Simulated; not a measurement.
# TiC3: from a guess to a relaxed structure, part 3 of 3

The task: take a trial cell of TiC3 to zero force and stress.

DFT PBE, scalar-relativistic, plane waves, PAW.

## 4. Spin check on a coarse mesh

input.yaml reads:

```yaml
crystal:
  lattice:
    - [4.0592964113, 0.0, 0.0]
    - [0.0, 4.0592964113, 0.0]
    - [0.0, 0.0, 4.0592964113]
  atoms:
    - { symbol: Ti, position: [0.0, 0.0, 0.0], spin: 1.0 }
    - { symbol: Ti, position: [0.5, 0.5, 0.5], spin: 1.0 }
    - { symbol: C, position: [0.25, 0.0, 0.5] }
    - { symbol: C, position: [0.75, 0.0, 0.5] }
    - { symbol: C, position: [0.0, 0.5, 0.25] }
    - { symbol: C, position: [0.0, 0.5, 0.75] }
    - { symbol: C, position: [0.5, 0.75, 0.0] }
    - { symbol: C, position: [0.5, 0.25, 0.0] }
basis:
  ecutwfc: 420
kpoints:
  mp_grid: { grid: [4, 4, 4] }
hamiltonian:
  xc: pbe
scf:
  occupations: { method: gaussian, width: 0.1 }
  lower_state_search: "off"
output:
  forces: true
  stress: true
  eigenvalues: true
  populations: true
magnetization:
  spin_polarized: true
```

Run with:

```sh
> dft run input.yaml --threads 1 --pin off --max-ram 2560MiB --backend cpu --events-out ev --progress --plain --runs-dir out
```

The program printed (excerpt; [...] marks lines left out):

```text
[...]
SCF converged after 15 iterations
Magnetization: -0.0000 μB (24.0000 up, 24.0000 down)
Absolute magnetization: 0.0000 μB (∫|ρ↑−ρ↓|, with the PAW one-centre terms)
Spin contamination: 0.0000 ħ² per cell (⟨S²⟩ above its minimum at these occupations)
[...]
Free energy (F): -6489.303882 eV
[...]
E sigma→0 (E₀):  -6489.286389 eV
Entropy (-TS):   -0.034986 eV (-4.373 meV/atom)
Fermi energy:    13.662989 eV
[...]
  P = ⅓ Tr σ = -0.3733 GPa (-3.733 kbar)
--- Band table (eV; the first three rows and the last of 20) ---
[...]
--- Löwdin populations: 8 sites ---
  site symbol       q [e]    m [muB]
     0     Ti     11.1597    -0.0000
     1     Ti     11.1597    -0.0000
     2      C      4.2545    -0.0000
     3      C      4.2545    -0.0000
     4      C      4.2545    -0.0000
     5      C      4.2545    -0.0000
     6      C      4.2545    -0.0000
     7      C      4.2545    -0.0000
  spilling = 0.003195 (of n_electrons = 48.000000)
```

Run time: 6.7 s. Hardware: 1 thread of Intel Xeon at 2.70GHz, shared host; peak memory 0.37 GiB.

By site:

| atom | Löwdin electrons |
| --- | --- |
| Ti1 | 11.16 |
| Ti2 | 11.16 |
| C3 | 4.25 |
| C4 | 4.25 |
| C5 | 4.25 |
| C6 | 4.25 |
| C7 | 4.25 |
| C8 | 4.25 |

The Löwdin counts miss 0.15 of the 48 electrons, which the atomic orbitals do not span, so they are no charges.

The same cell is solved with trial moments on Ti. The largest site moment that stays is 0.00 μB and the cell's total 0.00 μB. The workflow keeps spin only above 0.25 μB on a site, so the next run goes without spin.

## 5. Full relaxation

The end of the coarse run is made exact in the group found at a tolerance of 0.06 Å and reduced to its primitive cell.

input.yaml reads:

```yaml
crystal:
  lattice:
    - [4.0592964113, 0.0, 0.0]
    - [0.0, 4.0592964113, 0.0]
    - [0.0, 0.0, 4.0592964113]
  atoms:
    - { symbol: Ti, position: [0.0, 0.0, 0.0] }
    - { symbol: Ti, position: [0.5, 0.5, 0.5] }
    - { symbol: C, position: [0.25, 0.0, 0.5] }
    - { symbol: C, position: [0.75, 0.0, 0.5] }
    - { symbol: C, position: [0.0, 0.5, 0.25] }
    - { symbol: C, position: [0.0, 0.5, 0.75] }
    - { symbol: C, position: [0.5, 0.75, 0.0] }
    - { symbol: C, position: [0.5, 0.25, 0.0] }
basis:
  ecutwfc: 420
kpoints:
  mp_grid: { grid: [10, 10, 10] }
hamiltonian:
  xc: pbe
scf:
  occupations: { method: gaussian, width: 0.1 }
output:
  forces: true
  stress: true
  eigenvalues: true
  write_density: true
  write_potential: true
  elf: true
  volumetric_format: npy
relax:
  adjacent_minimum: "off"
  f_tol: 0.01
  max_steps: 80
  cell: { stress_tol: 0.05 }
```

Run with:

```sh
> dft run input.yaml --threads 1 --pin off --max-ram 2560MiB --backend cpu --events-out ev --progress --plain --runs-dir out
```

The program printed (excerpt; [...] marks lines left out):

```text
Warning: RAYON_NUM_THREADS=1 ignored (pool sized by the plan → 1); use --threads N
[...]
[... 4 set-up lines as earlier in the session ...]
[...]
Crystal: 8 atoms, lattice volume = 66.889 Å³
[...]
  cell:  # Å, volume = 66.8886 Å³
    - [4.0592964113, 0.0, 0.0]
    - [0.0, 4.0592964113, 0.0]
    - [0.0, 0.0, 4.0592964113]
  atoms:
    - { symbol: Ti, position: [0.0, 0.0, 0.0] }
    - { symbol: Ti, position: [0.5, 0.5, 0.5] }
    - { symbol: C, position: [0.25, 0.0, 0.5] }
    - { symbol: C, position: [0.75, 0.0, 0.5] }
    - { symbol: C, position: [0.0, 0.5, 0.25] }
    - { symbol: C, position: [0.0, 0.5, 0.75] }
    - { symbol: C, position: [0.5, 0.75, 0.0] }
    - { symbol: C, position: [0.5, 0.25, 0.0] }
```

Run time: 17 s. Hardware: 1 thread of Intel Xeon at 2.70GHz, shared host; peak memory 0.43 GiB.

Relaxation path:

| step | E - E(step 1) (eV/cell) | largest force component (eV/Å) | pressure (GPa) | volume (Å³) |
| --- | --- | --- | --- | --- |
| 1 | 0.0000 | 0.0000 | 0.02 | 66.89 |
| 2 | 0.0000 | 0.0000 | 0.02 | 66.89 |

Step 1 is the start. Step 2 repeats the geometry before it on a plane-wave basis chosen anew for that cell, so its energy need not be comparable with the rows above.

|  | before | after | change |
| --- | --- | --- | --- |
| a (Å) | 4.059 | 4.059 | 0.0 % |
| b (Å) | 4.059 | 4.059 | 0.0 % |
| c (Å) | 4.059 | 4.059 | 0.0 % |
| volume (Å³/atom) | 8.36 | 8.36 | 0.0 % |
| shortest distance (Å) | 2.030 | 2.030 | 0.0 % |
| space group (0.01 Å) | Pm-3n | Pm-3n | same |

The run keeps the 48 symmetry operations of the start, so it could not have lowered the symmetry.

Density in a lattice plane of the grid's cell (edges 4.06 and 4.06 Å, at 0.000 of the third edge), which holds Ti and C.

Ten even steps from '0' (0.18 e/Å³) to '9' (10.14 e/Å³):
```
987420000000000000002478
764210000000000000001246
321100000000000000000112
000000000000000000000000
000000000000000000000000
000000000000000000000000
000000000000000000000000
000011110000000001111000
000011111000000011111000
000111111100000111111100
000011111000000011111000
000011110000000001111000
000000000000000000000000
000000000000000000000000
000000000000000000000000
000000000000000000000000
321100000000000000000112
764210000000000000001246
987420000000000000002478
997520000000000000002579
```
Columns run along the first of these edges and rows up along the second, over one cell in 24 and 20 even steps from the bottom left corner. Atoms in the plane (fractional): Ti at (0.00, 0.00), C at (0.25, 0.50), C at (0.75, 0.50).

ELF in the same plane.

Ten even steps from '0' (0.00) to '9' (0.82):
```
125763123555655532136752
667642123344444332124676
776421112222222221112467
443212222111111122221234
222345554211011245554322
235689987531113578998653
457999998753235789999975
578998778875457887789987
678864336887678863346887
678752125887678852125787
678864336887678863346887
578998778875457887789987
457999998753235789999975
235689987531113578998653
222345554211011245554322
443212222111111122221234
776421112222222221112467
667642123344444332124676
125763123555655532136752
004764224566666542246740
```
Columns run along the first of these edges and rows up along the second, over one cell in 24 and 20 even steps from the bottom left corner. Atoms in the plane (fractional): Ti at (0.00, 0.00), C at (0.25, 0.50), C at (0.75, 0.50).

Both are smooth fields of the valence electrons: close to the nuclei they are not physical.

The highest ELF values outside the cores: 0.84 in the shell around C, 0.7 Å from C.

## 6. The same system, input altered

Edit input.yaml of step 5 so:

```diff
@@ -21,15 +21,6 @@
 scf:
-  occupations: { method: gaussian, width: 0.1 }
+  max_iter: 75
 output:
   forces: true
+  eigenvalues: true
   stress: true
-  eigenvalues: true
-  write_density: true
-  write_potential: true
-  elf: true
-  volumetric_format: npy
-relax:
-  adjacent_minimum: "off"
-  f_tol: 0.01
-  max_steps: 80
-  cell: { stress_tol: 0.05 }
```

Run with:

```sh
> dft run input.yaml --threads 1 --pin off --max-ram 2560MiB --backend cpu --events-out ev --progress --plain --runs-dir out
```

The program printed:

```text
Error: YAML parse error: `scf.occupations.method` is required: fixed only where the cell keeps a band gap throughout the run, explicit beside scf.occupations.values (under evaluate: without them), else a smearing such as fermi_dirac (scf.occupations.width is optional; its entry in the input reference gives the default)
```

Run time: 0.05 s. Hardware: 1 thread of Intel Xeon at 2.70GHz, shared host; peak memory 0.028 GiB.

## 7. Reading the log

The program refused the input before any cycle. The line that matters: «`scf.occupations.method` is required: fixed only where the cell keeps a band gap throughout the run, explicit beside scf.occupations.values (under evaluate: without them) ...»

In the input, scf.occupations.method is missing; scf.occupations.width is missing. The input leaves out something that has no default.

The cure: set scf.occupations.method to gaussian and scf.occupations.width to 0.1.

## 8. Summary of results

What follows sums up all 3 parts. Changes of volume or cell count from the first structure of part 1.

| quantity | value |
| --- | --- |
| symmetry at the end (tolerance 0.05 Å) | space group Pm-3n (No. 223) |
| conventional cell | a = 4.059 Å, b = 4.059 Å, c = 4.059 Å, α = 90.00°, β = 90.00°, γ = 90.00° |
| volume | 8.36 Å³/atom |
| energy over the elements | +1.98 eV/atom |
| gap on the mesh | none (metal) |

**Reading.** The space group Pm-3n (No. 223) is kept, and the volume per atom shrinks by 29.1 % from the first guess. The formation energy is positive, so the separate elements lie lower. No finished test with a distortion of lower symmetry is shown, so the end may be a saddle point. Other magnetic orders were not searched.
